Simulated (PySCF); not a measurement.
# Ra⁴²⁺, Ra⁴³⁺: ionisation energy in even-tempered 18s12p9d4f3g

Wanted: the ionisation energy of radium, up a ladder of methods.

The numbers are computed with PySCF 2.14.0 (unrestricted determinants in a Gaussian basis, no spin-orbit coupling in the energies), except any that are marked as measured or tabulated.

## Step 1: Starting point

```
Element                                   : radium (Z = 88)
Basis                                     : an even-tempered Gaussian basis (18 s from 4.7 bohr⁻², ratio 2.5; 12 p from 6.1 bohr⁻², ratio 2.5; 9 d from 6.1 bohr⁻², ratio 2.5; 4 f from 31 bohr⁻², ratio 2.7; 3 g from 47 bohr⁻², ratio 2.7)
Hamiltonian                               : the non-relativistic Hamiltonian (point nucleus)
State 1                                   : Ra⁴²⁺: [Kr] 4d10, closed-shell 1S
State 2                                   : Ra⁴³⁺: [Kr] 4d9, 2D determinant
Methods                                   : UHF, LDA, PBE, PBE0, r2SCAN, MN15, B3LYP, MP2
Core shells frozen in the correlated runs : outer shells: [Ar] 3d10 (for Ra⁴²⁺)
```

Outer shells as boxes (Hund's rule):

Ra42+ [Kr] 4d10
```
[Kr] core
4d [↑↓][↑↓][↑↓][↑↓][↑↓]
```

Ra43+ [Kr] 4d9
```
[Kr] core
4d [↑↓][↑↓][↑↓][↑↓][↑ ]
```

One driver process ran all states and methods and kept the integrals in memory. Each run is shown as a PySCF script that sums up its settings (the driver passes frozen orbitals as a list and adds second-order terms of double hybrids); the logs are those of the runs themselves. The driver starts from symmetry-adapted Hartree-Fock orbitals, holds the occupation by maximum overlap and uses a logarithmic radial grid for functionals, so a plain start would take other cycles.

The integrals over 154 functions and the set-up took 1.1 s of CPU time.

## Step 2: Ra⁴²⁺

**UHF**

Input file input.py:

```python
from pyscf import gto, scf, dft, mp, cc
mol = gto.M(atom="Ra 0 0 0", charge=42, spin=0, symmetry="D2h",
            basis=gto.etbs([(0, 18, 4.7, 2.5), (1, 12, 6.1, 2.5), (2, 9, 6.1, 2.5), (3, 4, 31, 2.7), (4, 3, 47, 2.7)]))
mf = scf.UHF(mol)
mf.irrep_nelec = {'Ag': (8, 8), 'B1g': (2, 2), 'B2g': (2, 2), 'B3g': (2, 2), 'B1u': (3, 3), 'B2u': (3, 3), 'B3u': (3, 3)}
mf.kernel()
```

Log:

```text
damping factor = 0
level_shift factor = 0
DIIS = <class 'pyscf.scf.diis.CDIIS'>
diis_start_cycle = 1
diis_space = 10
diis_damp = 0
SCF conv_tol = 1e-09
SCF conv_tol_grad = None
number electrons alpha = 23  beta = 23
cycle= 1 E= -22013.4446425078  delta_E= -2.91e-11  |g|= 1.59e-05  |ddm|= 7.24e-06
converged SCF energy = -22013.4446425078  <S^2> = 1.0658141e-14  2S+1 = 1
```

CPU time 16 s on a shared host, the integrals not counted.

The occupied shells:

| shell | electrons | mean orbital energy (eV) | spread (eV) | rms radius (bohr) |
| --- | --- | --- | --- | --- |
| 1s | 2 | -94029.0 | 0 | 0.0199 |
| 2s | 2 | -17813.8 | 0 | 0.0780 |
| 2p | 6 | -17246.1 | 0 | 0.0669 |
| 3s | 2 | -5804.8 | 0 | 0.190 |
| 3p | 6 | -5534.9 | 0 | 0.182 |
| 3d | 10 | -5040.6 | 0 | 0.158 |
| 4s | 2 | -2577.7 | 0 | 0.380 |
| 4p | 6 | -2450.9 | 0 | 0.379 |
| 4d | 10 | -2221.9 | 0 | 0.369 |

⟨S²⟩ = 0.000, ⟨L²⟩ = 0.00.

Spin-orbit constants on these orbitals (cm⁻¹; bare nucleus, screened nucleus, mean field): 4p 644700, 630000, 620600; 4d 137700, 122000, 119400.

A non-relativistic calculation at this Z misses sizeable relativistic shifts. The p, d and f levels are scalar averages; spin-orbit coupling splits them strongly at this Z.

**LDA**

input.py, as changed from the run before:

```diff
@@ -3,3 +3,3 @@
             basis=gto.etbs([(0, 18, 4.7, 2.5), (1, 12, 6.1, 2.5), (2, 9, 6.1, 2.5), (3, 4, 31, 2.7), (4, 3, 47, 2.7)]))
-mf = scf.UHF(mol)
+mf = dft.UKS(mol, xc="LDA,VWN")
 mf.irrep_nelec = {'Ag': (8, 8), 'B1g': (2, 2), 'B2g': (2, 2), 'B3g': (2, 2), 'B1u': (3, 3), 'B2u': (3, 3), 'B3u': (3, 3)}
```

Log:

```text
damping factor = 0
level_shift factor = 0
DIIS = <class 'pyscf.scf.diis.CDIIS'>
diis_start_cycle = 1
diis_space = 10
diis_damp = 0
SCF conv_tol = 1e-09
SCF conv_tol_grad = None
number electrons alpha = 23  beta = 23
XC functionals = LDA,VWN
    P. A. M. Dirac.,  Math. Proc. Cambridge Philos. Soc. 26, 376 (1930)
    F. Bloch.,  Z. Phys. 57, 545 (1929)
    S. H. Vosko, L. Wilk, and M. Nusair.,  Can. J. Phys. 58, 1200 (1980)
cycle= 1 E= -22004.8759382886  delta_E= -0.0347  |g|= 0.0682  |ddm|= 0.171
cycle= 2 E= -22004.8759500429  delta_E= -1.18e-05  |g|= 0.0044  |ddm|= 0.00356
cycle= 3 E= -22004.8759501152  delta_E= -7.23e-08  |g|= 7.35e-05  |ddm|= 0.0003
cycle= 4 E= -22004.8759501153  delta_E= -1.38e-10  |g|= 1.83e-05  |ddm|= 1.09e-05
converged SCF energy = -22004.8759501153  <S^2> = -3.5527137e-15  2S+1 = 1
```

CPU time 2.5 s on a shared host, the integrals not counted.

**PBE**

Input file input.py:

```python
from pyscf import gto, scf, dft, mp, cc
mol = gto.M(atom="Ra 0 0 0", charge=42, spin=0, symmetry="D2h",
            basis=gto.etbs([(0, 18, 4.7, 2.5), (1, 12, 6.1, 2.5), (2, 9, 6.1, 2.5), (3, 4, 31, 2.7), (4, 3, 47, 2.7)]))
mf = dft.UKS(mol, xc="PBE")
mf.irrep_nelec = {'Ag': (8, 8), 'B1g': (2, 2), 'B2g': (2, 2), 'B3g': (2, 2), 'B1u': (3, 3), 'B2u': (3, 3), 'B3u': (3, 3)}
mf.kernel()
```

Log:

```text
damping factor = 0
level_shift factor = 0
DIIS = <class 'pyscf.scf.diis.CDIIS'>
diis_start_cycle = 1
diis_space = 10
diis_damp = 0
SCF conv_tol = 1e-09
SCF conv_tol_grad = None
number electrons alpha = 23  beta = 23
XC functionals = PBE
    J. P. Perdew, K. Burke, and M. Ernzerhof.,  Phys. Rev. Lett. 77, 3865 (1996)
    J. P. Perdew, K. Burke, and M. Ernzerhof.,  Phys. Rev. Lett. 78, 1396 (1997)
    J. P. Perdew, K. Burke, and M. Ernzerhof.,  Phys. Rev. Lett. 77, 3865 (1996)
    J. P. Perdew, K. Burke, and M. Ernzerhof.,  Phys. Rev. Lett. 78, 1396 (1997)
cycle= 1 E= -22015.0709727856  delta_E= -0.0193  |g|= 0.0337  |ddm|= 0.118
cycle= 2 E= -22015.0709887496  delta_E= -1.6e-05  |g|= 0.00709  |ddm|= 0.00555
cycle= 3 E= -22015.0709893663  delta_E= -6.17e-07  |g|= 0.000882  |ddm|= 0.000746
cycle= 4 E= -22015.0709893706  delta_E= -4.33e-09  |g|= 7.86e-06  |ddm|= 3.78e-05
cycle= 5 E= -22015.0709893706  delta_E=    0  |g|= 9.73e-08  |ddm|= 8.1e-07
converged SCF energy = -22015.0709893706  <S^2> = -1.0658141e-14  2S+1 = 1
```

It used 4.1 s of CPU time after the integrals (shared host).

**PBE0**

Input file input.py:

```python
from pyscf import gto, scf, dft, mp, cc
mol = gto.M(atom="Ra 0 0 0", charge=42, spin=0, symmetry="D2h",
            basis=gto.etbs([(0, 18, 4.7, 2.5), (1, 12, 6.1, 2.5), (2, 9, 6.1, 2.5), (3, 4, 31, 2.7), (4, 3, 47, 2.7)]))
mf = dft.UKS(mol, xc="PBE0")
mf.irrep_nelec = {'Ag': (8, 8), 'B1g': (2, 2), 'B2g': (2, 2), 'B3g': (2, 2), 'B1u': (3, 3), 'B2u': (3, 3), 'B3u': (3, 3)}
mf.kernel()
```

Log:

```text
damping factor = 0
level_shift factor = 0
DIIS = <class 'pyscf.scf.diis.CDIIS'>
diis_start_cycle = 1
diis_space = 10
diis_damp = 0
SCF conv_tol = 1e-09
SCF conv_tol_grad = None
number electrons alpha = 23  beta = 23
XC functionals = PBE0
    C. Adamo and V. Barone.,  J. Chem. Phys. 110, 6158 (1999)
    M. Ernzerhof and G. E. Scuseria.,  J. Chem. Phys. 110, 5029 (1999)
cycle= 1 E= -22015.3890779085  delta_E= -0.0106  |g|= 0.0263  |ddm|= 0.0827
cycle= 2 E= -22015.3890867  delta_E= -8.79e-06  |g|= 0.00487  |ddm|= 0.00513
cycle= 3 E= -22015.3890869624  delta_E= -2.62e-07  |g|= 0.000619  |ddm|= 0.000444
cycle= 4 E= -22015.3890869646  delta_E= -2.25e-09  |g|= 9.92e-06  |ddm|= 2.97e-05
cycle= 5 E= -22015.3890869646  delta_E= 4.37e-11  |g|= 7.51e-08  |ddm|= 1.28e-06
converged SCF energy = -22015.3890869646  <S^2> = 3.5527137e-15  2S+1 = 1
```

It used 8.1 s of CPU time after the integrals (shared host).

**r2SCAN**

Input file input.py:

```python
from pyscf import gto, scf, dft, mp, cc
mol = gto.M(atom="Ra 0 0 0", charge=42, spin=0, symmetry="D2h",
            basis=gto.etbs([(0, 18, 4.7, 2.5), (1, 12, 6.1, 2.5), (2, 9, 6.1, 2.5), (3, 4, 31, 2.7), (4, 3, 47, 2.7)]))
mf = dft.UKS(mol, xc="R2SCAN")
mf.irrep_nelec = {'Ag': (8, 8), 'B1g': (2, 2), 'B2g': (2, 2), 'B3g': (2, 2), 'B1u': (3, 3), 'B2u': (3, 3), 'B3u': (3, 3)}
mf.kernel()
```

Log:

```text
damping factor = 0
level_shift factor = 0
DIIS = <class 'pyscf.scf.diis.CDIIS'>
diis_start_cycle = 1
diis_space = 10
diis_damp = 0
SCF conv_tol = 1e-09
SCF conv_tol_grad = None
number electrons alpha = 23  beta = 23
XC functionals = R2SCAN
    J. W. Furness, A. D. Kaplan, J. Ning, J. P. Perdew, and J. Sun.,  J. Phys. Chem. Lett. 11, 8208-8215 (2020)
    J. W. Furness, A. D. Kaplan, J. Ning, J. P. Perdew, and J. Sun.,  J. Phys. Chem. Lett. 11, 9248-9248 (2020)
    J. W. Furness, A. D. Kaplan, J. Ning, J. P. Perdew, and J. Sun.,  J. Phys. Chem. Lett. 11, 8208-8215 (2020)
    J. W. Furness, A. D. Kaplan, J. Ning, J. P. Perdew, and J. Sun.,  J. Phys. Chem. Lett. 11, 9248-9248 (2020)
cycle= 1 E= -22015.7082788082  delta_E= -0.0093  |g|= 0.0192  |ddm|= 0.0786
cycle= 2 E= -22015.7082800654  delta_E= -1.26e-06  |g|= 0.00186  |ddm|= 0.00122
cycle= 3 E= -22015.7082800789  delta_E= -1.35e-08  |g|= 0.000183  |ddm|= 6.18e-05
cycle= 4 E= -22015.7082800792  delta_E= -2.69e-10  |g|= 9.74e-06  |ddm|= 1.11e-05
converged SCF energy = -22015.7082800792  <S^2> = 0  2S+1 = 1
```

CPU time 8.5 s on a shared host, the integrals not counted.

**MN15**

Input file input.py:

```python
from pyscf import gto, scf, dft, mp, cc
mol = gto.M(atom="Ra 0 0 0", charge=42, spin=0, symmetry="D2h",
            basis=gto.etbs([(0, 18, 4.7, 2.5), (1, 12, 6.1, 2.5), (2, 9, 6.1, 2.5), (3, 4, 31, 2.7), (4, 3, 47, 2.7)]))
mf = dft.UKS(mol, xc="MN15")
mf.irrep_nelec = {'Ag': (8, 8), 'B1g': (2, 2), 'B2g': (2, 2), 'B3g': (2, 2), 'B1u': (3, 3), 'B2u': (3, 3), 'B3u': (3, 3)}
mf.kernel()
```

Log:

```text
damping factor = 0
level_shift factor = 0
DIIS = <class 'pyscf.scf.diis.CDIIS'>
diis_start_cycle = 1
diis_space = 10
diis_damp = 0
SCF conv_tol = 1e-09
SCF conv_tol_grad = None
number electrons alpha = 23  beta = 23
XC functionals = MN15
    H. S. Yu, X. He, S. L. Li, and D. G. Truhlar.,  Chem. Sci. 7, 5032-5051 (2016)
    H. S. Yu, X. He, S. L. Li, and D. G. Truhlar.,  Chem. Sci. 7, 5032-5051 (2016)
cycle= 1 E= -22020.1837650374  delta_E= -0.524  |g|=  3.6  |ddm|= 0.501
cycle= 2 E= -22020.1845617764  delta_E= -0.000797  |g|= 0.106  |ddm|= 0.0145
cycle= 3 E= -22020.1845821114  delta_E= -2.03e-05  |g|= 0.0126  |ddm|= 0.00366
cycle= 4 E= -22020.1845833068  delta_E= -1.2e-06  |g|= 0.000154  |ddm|= 0.000737
cycle= 5 E= -22020.1845833068  delta_E= -2.91e-11  |g|= 6.69e-06  |ddm|= 4.17e-06
converged SCF energy = -22020.1845833068  <S^2> = 3.5527137e-15  2S+1 = 1
```

CPU time 14 s on a shared host, the integrals not counted.

**B3LYP**

Input file input.py:

```python
from pyscf import gto, scf, dft, mp, cc
mol = gto.M(atom="Ra 0 0 0", charge=42, spin=0, symmetry="D2h",
            basis=gto.etbs([(0, 18, 4.7, 2.5), (1, 12, 6.1, 2.5), (2, 9, 6.1, 2.5), (3, 4, 31, 2.7), (4, 3, 47, 2.7)]))
mf = dft.UKS(mol, xc="B3LYP")
mf.irrep_nelec = {'Ag': (8, 8), 'B1g': (2, 2), 'B2g': (2, 2), 'B3g': (2, 2), 'B1u': (3, 3), 'B2u': (3, 3), 'B3u': (3, 3)}
mf.kernel()
```

Log:

```text
damping factor = 0
level_shift factor = 0
DIIS = <class 'pyscf.scf.diis.CDIIS'>
diis_start_cycle = 1
diis_space = 10
diis_damp = 0
SCF conv_tol = 1e-09
SCF conv_tol_grad = None
number electrons alpha = 23  beta = 23
XC functionals = B3LYP
    P. J. Stephens, F. J. Devlin, C. F. Chabalowski, and M. J. Frisch.,  J. Phys. Chem. 98, 11623 (1994)
cycle= 1 E= -22015.8507561215  delta_E= -0.0145  |g|= 0.0286  |ddm|= 0.105
cycle= 2 E= -22015.8507670736  delta_E= -1.1e-05  |g|= 0.00638  |ddm|= 0.00543
cycle= 3 E= -22015.8507674892  delta_E= -4.16e-07  |g|= 0.000481  |ddm|= 0.000529
cycle= 4 E= -22015.8507674902  delta_E= -1.04e-09  |g|= 1.23e-05  |ddm|= 1.65e-05
cycle= 5 E= -22015.8507674902  delta_E= -1.82e-11  |g|= 7.83e-08  |ddm|= 1.48e-06
converged SCF energy = -22015.8507674902  <S^2> = -7.1054274e-15  2S+1 = 1
```

It used 8.1 s of CPU time after the integrals (shared host).

**MP2 (outer shells)**

Input file input.py:

```python
from pyscf import gto, scf, dft, mp, cc
mol = gto.M(atom="Ra 0 0 0", charge=42, spin=0, symmetry="D2h",
            basis=gto.etbs([(0, 18, 4.7, 2.5), (1, 12, 6.1, 2.5), (2, 9, 6.1, 2.5), (3, 4, 31, 2.7), (4, 3, 47, 2.7)]))
mf = scf.UHF(mol)
mf.irrep_nelec = {'Ag': (8, 8), 'B1g': (2, 2), 'B2g': (2, 2), 'B3g': (2, 2), 'B1u': (3, 3), 'B2u': (3, 3), 'B3u': (3, 3)}
mf.kernel()
mp.UMP2(mf, frozen=14).kernel()
```

This step left no log, only its results.

CPU time 4.9 s on a shared host, the integrals not counted.

With 18 electrons correlated, the MP2 correlation energy is -0.38682 hartree (-0.12928 same spin, -0.25754 opposite spin); the SCS form gives -0.35214. Largest pairs of shells: 4d-4d -0.2249, 4p-4d -0.0933, 4p-4p -0.0274, 4s-4d -0.0272, 4s-4p -0.0120.

Radial density 4πr²ρ of Ra⁴²⁺ at UHF:

| r (bohr) | density |
| --- | --- |
| 0.000245 | 0.355 |
| 0.000412 | 0.975 |
| 0.000693 | 2.62 |
| 0.00117 | 6.83 |
| 0.00196 | 16.8 |
| 0.00330 | 37.6 |
| 0.00555 | 71.8 |
| 0.00933 | 106 |
| 0.0157 | 112 |
| 0.0264 | 109 |
| 0.0444 | 156 |
| 0.0747 | 145 |
| 0.126 | 151 |
| 0.211 | 74.8 |
| 0.355 | 73.0 |
| 0.598 | 7.03 |
| 1.01 | 0.0177 |

[end of part 1 of 2]
